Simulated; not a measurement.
# C₂H₆OSi: a spread of methods and bases

Aim: run C₂H₆OSi under a spread of inputs, and see what each costs and gives.

Computed with an electronic-structure code, Gaussian basis. Level: the settings change from run to run.

### Step 1. The molecule

An earlier PBE0-D4 in a triple-zeta def2 set relaxation fixed the geometry.

SMILES `CC[Si]O`, 10 atoms, charge 0, spin multiplicity 1.

Atoms are counted from 1 here; the program's logs count them from 0.

Bond lengths: C1–C2 1.522 Å, C1–H5 1.095 Å, C1–H6 1.093 Å, C1–H7 1.095 Å, C2–Si3 1.914 Å, C2–H8 1.100 Å, C2–H9 1.101 Å, Si3–O4 1.654 Å, O4–H10 0.963 Å. Angles: C2–C1–H5 111.6°, C2–C1–H6 112.4°, C2–C1–H7 111.6°, H5–C1–H6 106.6°, H5–C1–H7 107.6°, H6–C1–H7 106.6°, C1–C2–Si3 119.6°, C1–C2–H8 110.9°, C1–C2–H9 110.9°, Si3–C2–H8 105.3°, Si3–C2–H9 105.2°, H8–C2–H9 103.6°, C2–Si3–O4 102.3°, Si3–O4–H10 118.6°.

### Step 2. B3LYP5/6-31G

This run has multiplicity 3, a point charge of 2.00 e beside it.

The input, in.yaml:

```yaml
crystal:
  periodic: [false, false, false]
  atoms:
    - {symbol: C, position_ang: [0.080032, 0.881368, -0.453338]}
    - {symbol: C, position_ang: [-0.715846, 0.060612, 0.550686]}
    - {symbol: Si, position_ang: [-0.178597, -1.735301, 0.939292]}
    - {symbol: O, position_ang: [1.139482, -1.927535, -0.041575]}
    - {symbol: H, position_ang: [0.087696, 0.412371, -1.442790]}
    - {symbol: H, position_ang: [-0.329362, 1.885898, -0.587385]}
    - {symbol: H, position_ang: [1.120920, 1.006731, -0.137653]}
    - {symbol: H, position_ang: [-0.760240, 0.568173, 1.525956]}
    - {symbol: H, position_ang: [-1.771465, -0.013506, 0.248445]}
    - {symbol: H, position_ang: [1.410378, -1.189913, -0.598735]}
basis:
  gaussian: {orbitals: 6-31G, point_charges: [{charge: 2.00, position_ang: [4.878, 0.184, 0.397]}]}
magnetization: {spin_polarized: true, initial_magnetization: 2}
hamiltonian: {xc: {name: B3LYP5}}
output: {forces: true}
```

The run is started by

```sh
> dft run in.yaml --threads 4 --pin off --events-out ev --progress --plain --max-ram 10444MiB
```

The program printed, shortened:

```text
Functional definition: B3LYP5
  name "B3LYP5"
  cite "Stephens, Devlin, Chabalowski & Frisch, J. Phys. Chem. 98, 11623 (1994) doi:10.1021/j100096a001"
  cite "Becke, Phys. Rev. A 38, 3098 (1988) doi:10.1103/PhysRevA.38.3098"
  cite "Lee, Yang & Parr, Phys. Rev. B 37, 785 (1988) doi:10.1103/PhysRevB.37.785"
  cite "Vosko, Wilk & Nusair, Can. J. Phys. 58, 1200 (1980) doi:10.1139/p80-159"
[...]
661 factors; integrals over basis functions are off by at most 2.3e-4 eV
[...]
mean field -12088.45456586 eV, -444.2425114467 hartree, gradient 4.3e-5 eV, S^2 2.001846; 0 other end points of the search recorded, 0 dependent functions left out
[...]
reference -12088.45477474 eV, -444.2425191227 hartree; 21, 19 occupied and 31, 33 virtual orbitals, 661 factors
Total energy: -12088.45477474 eV, -444.2425191227 hartree
Atom 0 at     0.080032     0.881368    -0.453338 Å, force     0.169830    -0.475403    -0.407923 eV/Å
Atom 1 at    -0.715846     0.060612     0.550686 Å, force    -1.856097     1.302480     0.985428 eV/Å
Atom 2 at    -0.178597    -1.735301     0.939292 Å, force    -1.882173    -0.261708     1.708956 eV/Å
Atom 3 at     1.139482    -1.927535    -0.041575 Å, force     3.491301    -0.740872    -1.565234 eV/Å
Atom 4 at     0.087696     0.412371    -1.442790 Å, force    -0.040595    -0.010479    -0.131012 eV/Å
Atom 5 at    -0.329362     1.885898    -0.587385 Å, force    -0.173707     0.012346     0.160078 eV/Å
Atom 6 at     1.120920     1.006731    -0.137653 Å, force     0.459514     0.083602     0.162691 eV/Å
Atom 7 at    -0.760240     0.568173     1.525956 Å, force     0.039952     0.126877    -0.149680 eV/Å
Atom 8 at    -1.771465    -0.013506     0.248445 Å, force     0.150367     0.166130    -0.198891 eV/Å
Atom 9 at     1.410378    -1.189913    -0.598735 Å, force    -0.203022     0.004133    -0.645727 eV/Å
Dipole moment:    -0.706878     0.483396    -0.053109 e Å
```

Run time: 0.95 s. Hardware: 4 threads of Arm Neoverse V2, shared host.

Largest force 3.897 eV/Å, dipole 4.12 D, ⟨S²⟩ 2.002.

### Step 3. HSE06/aug-cc-pVTZ

This run has D3(BJ) dispersion, high accuracy.

in.yaml, as its differences from that of step 2:

```diff
@@ -14,5 +14,4 @@
 basis:
-  gaussian: {orbitals: 6-31G, point_charges: [{charge: 2.00, position_ang: [4.878, 0.184, 0.397]}]}
-magnetization: {spin_polarized: true, initial_magnetization: 2}
-hamiltonian: {xc: {name: B3LYP5}}
-output: {forces: true}
+  gaussian: {orbitals: aug-cc-pVTZ}
+hamiltonian: {xc: {name: HSE06}, dispersion: d3bj}
+accuracy: high
```

Launched as before.

The program printed, shortened:

```text
Functional definition: HSE06
  name "HSE06"
  cite "Heyd, Scuseria & Ernzerhof, J. Chem. Phys. 118, 8207 (2003) doi:10.1063/1.1564060"
  cite "Krukau, Vydrov, Izmaylov & Scuseria, J. Chem. Phys. 125, 224106 (2006) doi:10.1063/1.2404663"
  cite "Heyd & Scuseria, J. Chem. Phys. 120, 7274 (2004) doi:10.1063/1.1668634"
  cite "Ernzerhof & Perdew, J. Chem. Phys. 109, 3313 (1998) doi:10.1063/1.476928"
  cite "Perdew, Burke & Ernzerhof, Phys. Rev. Lett. 77, 3865 (1996) doi:10.1103/PhysRevLett.77.3865"
  parent pbe
[...]
  # The whole range is PBE's own exchange, as in plane waves. The composition of these papers is wPBEh.
[...]
4969 factors; integrals over basis functions are off by at most 3.5e-9 eV
165 factors; integrals over basis functions are off by at most 2.0e-9 eV
[...]
mean field -12089.98290190 eV, -444.2986767602 hartree, gradient 9.8e-9 eV, S^2 0.000000; 0 other end points of the search recorded, 0 dependent functions left out
reference -12089.98290805 eV, -444.2986769861 hartree; 20, 20 occupied and 306, 306 virtual orbitals, 4969 factors
Total energy: -12090.11572680 eV, -444.3035579851 hartree
```

It took 26 s on 4 threads of Arm Neoverse V2, shared host; peak memory 3.6 GiB.

### Step 4. PBE/cc-pVDZ

This run has coordinates scaled by 1.05, D3(BJ) dispersion.

The input, in.yaml:

```yaml
crystal:
  periodic: [false, false, false]
  atoms:
    - {symbol: C, position_ang: [0.084034, 0.925437, -0.476004]}
    - {symbol: C, position_ang: [-0.751638, 0.063642, 0.578220]}
    - {symbol: Si, position_ang: [-0.187527, -1.822066, 0.986256]}
    - {symbol: O, position_ang: [1.196457, -2.023911, -0.043654]}
    - {symbol: H, position_ang: [0.092081, 0.432989, -1.514929]}
    - {symbol: H, position_ang: [-0.345830, 1.980193, -0.616754]}
    - {symbol: H, position_ang: [1.176966, 1.057068, -0.144536]}
    - {symbol: H, position_ang: [-0.798252, 0.596581, 1.602253]}
    - {symbol: H, position_ang: [-1.860038, -0.014181, 0.260867]}
    - {symbol: H, position_ang: [1.480897, -1.249409, -0.628672]}
basis:
  gaussian: {orbitals: cc-pVDZ}
hamiltonian: {xc: {name: PBE}, dispersion: d3bj}
output: {forces: true}
```

Launched as before.

The program printed, shortened:

```text
Functional definition: PBE
  name "PBE"
  cite "Perdew, Burke & Ernzerhof, Phys. Rev. Lett. 77, 3865 (1996) doi:10.1103/PhysRevLett.77.3865"
  parent pbe
[...]
1081 factors; their error is unknown
[...]
mean field -12086.97653696 eV, -444.1881948865 hartree, gradient 1.2e-5 eV, S^2 0.000000; 0 other end points of the search recorded, 0 dependent functions left out
[...]
reference -12086.97656895 eV, -444.1881960619 hartree; 20, 20 occupied and 70, 70 virtual orbitals, 1081 factors
Total energy: -12087.17347034 eV, -444.1954320547 hartree
Atom 0 at     0.084034     0.925437    -0.476004 Å, force    -0.118702    -0.145015     0.159588 eV/Å
Atom 1 at    -0.751638     0.063642     0.578220 Å, force    -0.075175     0.504605    -0.171587 eV/Å
Atom 2 at    -0.187527    -1.822066     0.986256 Å, force     0.352783     0.693623    -0.604693 eV/Å
Atom 3 at     1.196457    -2.023911    -0.043654 Å, force    -0.073215     0.909359    -0.356411 eV/Å
Atom 4 at     0.092081     0.432989    -1.514929 Å, force    -0.023776     0.421509     1.021103 eV/Å
Atom 5 at    -0.345830     1.980193    -0.616754 Å, force     0.385681    -1.023349     0.161402 eV/Å
Atom 6 at     1.176966     1.057068    -0.144536 Å, force    -1.056218    -0.171022    -0.281850 eV/Å
Atom 7 at    -0.798252     0.596581     1.602253 Å, force     0.075876    -0.451202    -0.966039 eV/Å
Atom 8 at    -1.860038    -0.014181     0.260867 Å, force     1.034501     0.101541     0.246341 eV/Å
Atom 9 at     1.480897    -1.249409    -0.628672 Å, force    -0.501756    -0.840048     0.792146 eV/Å
Dipole moment:    -0.019558     0.415184    -0.174072 e Å
```

It took 0.7 s on 4 threads of Arm Neoverse V2, shared host.

Largest force 1.259 eV/Å, dipole 2.16 D.

### Step 5. B2GP-PLYP/def2-TZVPP

Set apart from the defaults: charge +1, multiplicity 2, atoms shaken by 0.08 Å, a grid of angular degree 47.

The input, in.yaml:

```yaml
crystal:
  periodic: [false, false, false]
  atoms:
    - {symbol: C, position_ang: [0.032509, 0.825762, -0.418598]}
    - {symbol: C, position_ang: [-0.779150, 0.036450, 0.408674]}
    - {symbol: Si, position_ang: [-0.159551, -1.711714, 0.955918]}
    - {symbol: O, position_ang: [1.256771, -2.009230, -0.156082]}
    - {symbol: H, position_ang: [0.139760, 0.381171, -1.342966]}
    - {symbol: H, position_ang: [-0.284330, 1.944172, -0.558428]}
    - {symbol: H, position_ang: [1.147998, 0.985825, -0.138627]}
    - {symbol: H, position_ang: [-0.802121, 0.468810, 1.628472]}
    - {symbol: H, position_ang: [-1.761738, -0.053047, 0.242289]}
    - {symbol: H, position_ang: [1.540013, -1.056485, -0.685988]}
basis:
  gaussian: {orbitals: def2-TZVPP, final_grid: {core_spheres: 20, valence_spheres: 16, degree: 47}}
total_charge: 1
magnetization: {spin_polarized: true, initial_magnetization: 1}
hamiltonian: {xc: {name: B2GP-PLYP}}
```

The command is unchanged.

The program printed, shortened:

```text
Functional definition: B2GP-PLYP
  name "B2GP-PLYP"
  cite "Karton, Tarnopolsky, Lamère, Schatz & Martin, J. Phys. Chem. A 112, 12868 (2008) doi:10.1021/jp801805p"
  cite "Becke, Phys. Rev. A 38, 3098 (1988) doi:10.1103/PhysRevA.38.3098"
  cite "Lee, Yang & Parr, Phys. Rev. B 37, 785 (1988) doi:10.1103/PhysRevB.37.785"
[...]
1274 factors; integrals over basis functions are off by at most 1.0e-3 eV
[...]
mean field -12071.66616546 eV, -443.6255491114 hartree, gradient 8.7e-6 eV, S^2 0.768342; 2 other end points of the search recorded, 0 dependent functions left out
8 core orbitals not correlated: weight in the atoms' cores, before any rotation towards them, 1.000 or more for the frozen orbitals, at most 0.000 for the correlated occupied ones
reference -12071.66628072 eV, -443.6255533471 hartree; 12, 11 occupied and 199, 200 virtual orbitals, 1274 factors
second order -21.73031105 eV of doubles, -0.00000000 eV of singles
Total energy: -12079.48919270 eV, -443.9130400598 hartree
```

Run time: 10 s. Hardware: 4 threads of Arm Neoverse V2, shared host; peak memory 0.74 GiB.

⟨S²⟩ 0.768.

### Step 6. wB97X/ANO-RCC-VTZP

Options: the search for lower states set to off.

The input, in.yaml:

```yaml
crystal:
  periodic: [false, false, false]
  atoms:
    - {symbol: C, position_ang: [0.080032, 0.881368, -0.453338]}
    - {symbol: C, position_ang: [-0.715846, 0.060612, 0.550686]}
    - {symbol: Si, position_ang: [-0.178597, -1.735301, 0.939292]}
    - {symbol: O, position_ang: [1.139482, -1.927535, -0.041575]}
    - {symbol: H, position_ang: [0.087696, 0.412371, -1.442790]}
    - {symbol: H, position_ang: [-0.329362, 1.885898, -0.587385]}
    - {symbol: H, position_ang: [1.120920, 1.006731, -0.137653]}
    - {symbol: H, position_ang: [-0.760240, 0.568173, 1.525956]}
    - {symbol: H, position_ang: [-1.771465, -0.013506, 0.248445]}
    - {symbol: H, position_ang: [1.410378, -1.189913, -0.598735]}
basis:
  gaussian: {orbitals: ANO-RCC-VTZP}
hamiltonian: {xc: {name: wB97X}}
scf: {lower_state_search: off}
```

The command is unchanged.

The program printed, shortened:

```text
Functional definition: wB97X
  name "wB97X"
  cite "Chai & Head-Gordon, J. Chem. Phys. 128, 084106 (2008) doi:10.1063/1.2834918"
  cite "Becke, J. Chem. Phys. 107, 8554 (1997) doi:10.1063/1.475007"
[...]
  # The coefficients of nought are those of the uniform gas.
[...]
      + exact_x_lr(omega)
[...]
      + integral(e_c_pw_opposite_spin*poly(b97_u_opposite, 1, cos1, cos2, cos3, cos4))
[...]
1334 factors; their error is unknown
398 factors; integrals over basis functions are off by at most 6.5e-6 eV
[...]
mean field -12116.53844461 eV, -445.2745749546 hartree, gradient 7.3e-6 eV, S^2 0.000000; 0 other end points of the search recorded, 0 dependent functions left out
reference -12116.53839561 eV, -445.2745731539 hartree; 20, 20 occupied and 188, 188 virtual orbitals, 1334 factors
Total energy: -12116.53839561 eV, -445.2745731539 hartree
Relativity: scalar
Checks for a lower state left out: stability, starts, cluster_reference, orbital_swaps, neighbouring_geometries, increment
```

Run time: 4.5 s. Hardware: 4 threads of Arm Neoverse V2, shared host; peak memory 0.54 GiB.

### Step 7. r2SCAN/x2c-TZVPPall

Options: atoms shaken by 0.03 Å.

The input, in.yaml:

```yaml
crystal:
  periodic: [false, false, false]
  atoms:
    - {symbol: C, position_ang: [0.086639, 0.890644, -0.449478]}
    - {symbol: C, position_ang: [-0.739945, 0.070949, 0.554108]}
    - {symbol: Si, position_ang: [-0.166076, -1.680956, 0.913862]}
    - {symbol: O, position_ang: [1.129448, -1.945749, -0.097902]}
    - {symbol: H, position_ang: [0.063198, 0.434698, -1.429009]}
    - {symbol: H, position_ang: [-0.351731, 1.843904, -0.662094]}
    - {symbol: H, position_ang: [1.074087, 1.018610, -0.142323]}
    - {symbol: H, position_ang: [-0.815083, 0.580525, 1.526541]}
    - {symbol: H, position_ang: [-1.796748, -0.025349, 0.248787]}
    - {symbol: H, position_ang: [1.404029, -1.155351, -0.643052]}
basis:
  gaussian: {orbitals: x2c-TZVPPall}
hamiltonian: {xc: {name: r2SCAN}}
```

Launched as before.

The program printed:

```text
Functional definition: r2SCAN
  name "r2SCAN"
  cite "Furness, Kaplan, Ning, Perdew & Sun, J. Phys. Chem. Lett. 11, 8208 (2020) doi:10.1021/acs.jpclett.0c02405"
  cite "Furness, Kaplan, Ning, Perdew & Sun, J. Phys. Chem. Lett. 11, 9248 (2020) doi:10.1021/acs.jpclett.0c03077"
  parent r2scan
  parameter k0 = 0.174
  parameter k1 = 0.065
  parameter a1 = 4.9479
  exchange = r2scan_x(k0 = k0, k1 = k1, a1 = a1)
  correlation = r2scan_c
1167 factors; their error is unknown
mean field evaluation 1: about -12099.5800 eV, gradient 8.4e1 eV
mean field evaluation 2: about -12058.5735 eV, gradient 1.5e2 eV
mean field evaluation 4: about -12113.7662 eV, gradient 1.3e1 eV
mean field evaluation 8: about -12114.1280 eV, gradient 3.4e-1 eV
mean field evaluation 16: about -12114.0971 eV, gradient 4.8e-4 eV
mean field -12114.09707590 eV, -445.1848563094 hartree, gradient 9.2e-6 eV, S^2 0.000000; 0 other end points of the search recorded, 0 dependent functions left out
reference -12114.09708688 eV, -445.1848567130 hartree; 20, 20 occupied and 199, 199 virtual orbitals, 1167 factors
Total energy: -12114.09708688 eV, -445.1848567130 hartree
Relativity: scalar
```

Wall time 2.7 s (4 threads of Arm Neoverse V2, shared host); peak memory 0.27 GiB.

### Step 8. PBE0/6-31++G**

Options: D4 dispersion.

The input, in.yaml:

```yaml
crystal:
  periodic: [false, false, false]
  atoms:
    - {symbol: C, position_ang: [0.080032, 0.881368, -0.453338]}
    - {symbol: C, position_ang: [-0.715846, 0.060612, 0.550686]}
    - {symbol: Si, position_ang: [-0.178597, -1.735301, 0.939292]}
    - {symbol: O, position_ang: [1.139482, -1.927535, -0.041575]}
    - {symbol: H, position_ang: [0.087696, 0.412371, -1.442790]}
    - {symbol: H, position_ang: [-0.329362, 1.885898, -0.587385]}
    - {symbol: H, position_ang: [1.120920, 1.006731, -0.137653]}
    - {symbol: H, position_ang: [-0.760240, 0.568173, 1.525956]}
    - {symbol: H, position_ang: [-1.771465, -0.013506, 0.248445]}
    - {symbol: H, position_ang: [1.410378, -1.189913, -0.598735]}
basis:
  gaussian: {orbitals: "6-31++G**"}
hamiltonian: {xc: {name: PBE0}, dispersion: d4}
output: {forces: true}
```

Same command.

The program printed, shortened:

```text
Functional definition: PBE0
  name "PBE0"
  cite "Adamo & Barone, J. Chem. Phys. 110, 6158 (1999) doi:10.1063/1.478522"
  cite "Perdew, Burke & Ernzerhof, Phys. Rev. Lett. 77, 3865 (1996) doi:10.1103/PhysRevLett.77.3865"
  parent pbe
[...]
1037 factors; integrals over basis functions are off by at most 1.3e-3 eV
[...]
mean field -12088.25583572 eV, -444.2352082485 hartree, gradient 2.4e-5 eV, S^2 0.000000; 0 other end points of the search recorded, 0 dependent functions left out
[...]
reference -12088.25589333 eV, -444.2352103657 hartree; 20, 20 occupied and 96, 96 virtual orbitals, 1037 factors
Total energy: -12088.41666301 eV, -444.2411185425 hartree
Atom 0 at     0.080032     0.881368    -0.453338 Å, force     0.027327     0.002206    -0.022995 eV/Å
Atom 1 at    -0.715846     0.060612     0.550686 Å, force    -0.035257     0.032701     0.012878 eV/Å
Atom 2 at    -0.178597    -1.735301     0.939292 Å, force    -0.434623    -0.144322     0.418923 eV/Å
Atom 3 at     1.139482    -1.927535    -0.041575 Å, force     0.392157    -0.093250    -0.275549 eV/Å
Atom 4 at     0.087696     0.412371    -1.442790 Å, force    -0.011121    -0.018400    -0.084511 eV/Å
Atom 5 at    -0.329362     1.885898    -0.587385 Å, force    -0.026214     0.069709    -0.010821 eV/Å
Atom 6 at     1.120920     1.006731    -0.137653 Å, force     0.076525     0.031035     0.026120 eV/Å
Atom 7 at    -0.760240     0.568173     1.525956 Å, force    -0.006436     0.048215     0.058491 eV/Å
Atom 8 at    -1.771465    -0.013506     0.248445 Å, force    -0.071856     0.011771    -0.023578 eV/Å
Atom 9 at     1.410378    -1.189913    -0.598735 Å, force     0.089498     0.060336    -0.098958 eV/Å
Dipole moment:    -0.052037     0.532362    -0.201149 e Å
```

Wall time 1.3 s (4 threads of Arm Neoverse V2, shared host).

Largest force 0.621 eV/Å, dipole 2.74 D.

### Step 9. B97/6-31++G**

Options: charge +1, multiplicity 2, restricted open-shell orbitals, relativity set to scalar.

in.yaml, as its differences from that of step 8:

```diff
@@ -15,3 +15,5 @@
   gaussian: {orbitals: "6-31++G**"}
-hamiltonian: {xc: {name: PBE0}, dispersion: d4}
+total_charge: 1
+magnetization: {spin_polarized: false, initial_magnetization: 1}
+hamiltonian: {xc: {name: B97}, pseudopotentials: {relativity: scalar}}
 output: {forces: true}
```

The command is unchanged.

The program printed, shortened:

```text
Functional definition: B97
  name "B97"
  cite "Becke, J. Chem. Phys. 107, 8554 (1997) doi:10.1063/1.475007"
[...]
      + integral(e_c_pw_opposite_spin*poly(b97_u_opposite, cos0, cos1, cos2))
1037 factors; integrals over basis functions are off by at most 1.3e-3 eV
[...]
mean field -12102.45812932 eV, -444.7571329116 hartree, gradient 6.0e-5 eV, S^2 0.750000; 0 other end points of the search recorded, 0 dependent functions left out
[...]
reference -12102.45817888 eV, -444.7571347329 hartree; 20, 19 occupied and 96, 97 virtual orbitals, 1037 factors
Total energy: -12102.45817888 eV, -444.7571347329 hartree
Relativity: scalar
Atom 0 at     0.080032     0.881368    -0.453338 Å, force     1.037742    -0.843215    -0.437506 eV/Å
Atom 1 at    -0.715846     0.060612     0.550686 Å, force    -1.512490     1.242013     0.646181 eV/Å
Atom 2 at    -0.178597    -1.735301     0.939292 Å, force     1.754640     0.354724    -1.582469 eV/Å
Atom 3 at     1.139482    -1.927535    -0.041575 Å, force    -1.087246    -0.811070     1.252262 eV/Å
Atom 4 at     0.087696     0.412371    -1.442790 Å, force    -0.091690     0.071900    -0.127330 eV/Å
Atom 5 at    -0.329362     1.885898    -0.587385 Å, force    -0.375386     0.059047     0.271668 eV/Å
Atom 6 at     1.120920     1.006731    -0.137653 Å, force     0.053949     0.153390     0.054426 eV/Å
Atom 7 at    -0.760240     0.568173     1.525956 Å, force     0.042907    -0.128948     0.196856 eV/Å
Atom 8 at    -1.771465    -0.013506     0.248445 Å, force    -0.105588    -0.218917     0.009770 eV/Å
Atom 9 at     1.410378    -1.189913    -0.598735 Å, force     0.283161     0.121078    -0.283858 eV/Å
Dipole moment:    -0.357146     0.082504     0.249923 e Å
```

It took 5.5 s on 4 threads of Arm Neoverse V2, shared host; peak memory 0.44 GiB.

Largest force 2.389 eV/Å.

### Step 10. LC-wPBE/def2-mTZVPP

in.yaml, as its differences from that of step 9:

```diff
@@ -14,6 +14,3 @@
 basis:
-  gaussian: {orbitals: "6-31++G**"}
-total_charge: 1
-magnetization: {spin_polarized: false, initial_magnetization: 1}
-hamiltonian: {xc: {name: B97}, pseudopotentials: {relativity: scalar}}
-output: {forces: true}
+  gaussian: {orbitals: def2-mTZVPP}
+hamiltonian: {xc: {name: LC-wPBE}}
```

Launched as before.

The program printed, shortened:

```text
Functional definition: LC-wPBE
  name "LC-wPBE"
  cite "Vydrov & Scuseria, J. Chem. Phys. 125, 234109 (2006) doi:10.1063/1.2409292"
  cite "Heyd & Scuseria, J. Chem. Phys. 120, 7274 (2004) doi:10.1063/1.1668634"
  cite "Ernzerhof & Perdew, J. Chem. Phys. 109, 3313 (1998) doi:10.1063/1.476928"
  cite "Perdew, Burke & Ernzerhof, Phys. Rev. Lett. 77, 3865 (1996) doi:10.1103/PhysRevLett.77.3865"
  parent pbe
[...]
1111 factors; their error is unknown
421 factors; integrals over basis functions are off by at most 1.8e-5 eV
[...]
mean field -12093.10484069 eV, -444.4134058945 hartree, gradient 3.1e-5 eV, S^2 0.000000; 0 other end points of the search recorded, 0 dependent functions left out
reference -12093.10484069 eV, -444.4134058947 hartree; 20, 20 occupied and 99, 99 virtual orbitals, 1111 factors
Total energy: -12093.10484069 eV, -444.4134058947 hartree
```

It took 0.95 s on 4 threads of Arm Neoverse V2, shared host.

### Step 11. All runs side by side

```csv
level,charge,multiplicity,geometry,functions,energy (eV),time
B3LYP5/6-31G,0,3,"relaxed, point charge",52,-12088.455,0.95 s
HSE06/aug-cc-pVTZ,0,1,relaxed,326,-12090.116,26 s
PBE/cc-pVDZ,0,1,scaled,90,-12087.173,0.7 s
B2GP-PLYP/def2-TZVPP,1,2,shaken,219,-12079.489,10 s
wB97X/ANO-RCC-VTZP,0,1,relaxed,208,-12116.538,4.5 s
r2SCAN/x2c-TZVPPall,0,1,shaken,219,-12114.097,2.7 s
PBE0/6-31++G**,0,1,relaxed,116,-12088.417,1.3 s
B97/6-31++G**,1,2,relaxed,116,-12102.458,5.5 s
LC-wPBE/def2-mTZVPP,0,1,relaxed,119,-12093.105,0.95 s
```

### Step 12. What came out

| quantity | value |
| --- | --- |
| runs | 9 |
| quickest | PBE/cc-pVDZ, 0.7 s |
| slowest | HSE06/aug-cc-pVTZ, 26 s |
| spread of total energies, same state and geometry | 28.1 eV |

In words: HSE06/aug-cc-pVTZ took 37 times as long as PBE/cc-pVDZ. The jobs differ in tasks and options as well as level. Total energies at one charge and spin differ by 28 eV between levels, so only differences within one level mean anything. Some of these runs are scalar-relativistic and others not, which shifts the totals of all-electron atoms past neon by eV; core potentials, where a basis has them, take the core out of the total altogether. At the PBE0-D4/def2-TZVP geometry and in the same state, runs without warnings or point charges leave forces up to 0.62 eV/Å (PBE0/6-31++G**), against 1.3 eV/Å where the atoms were moved.
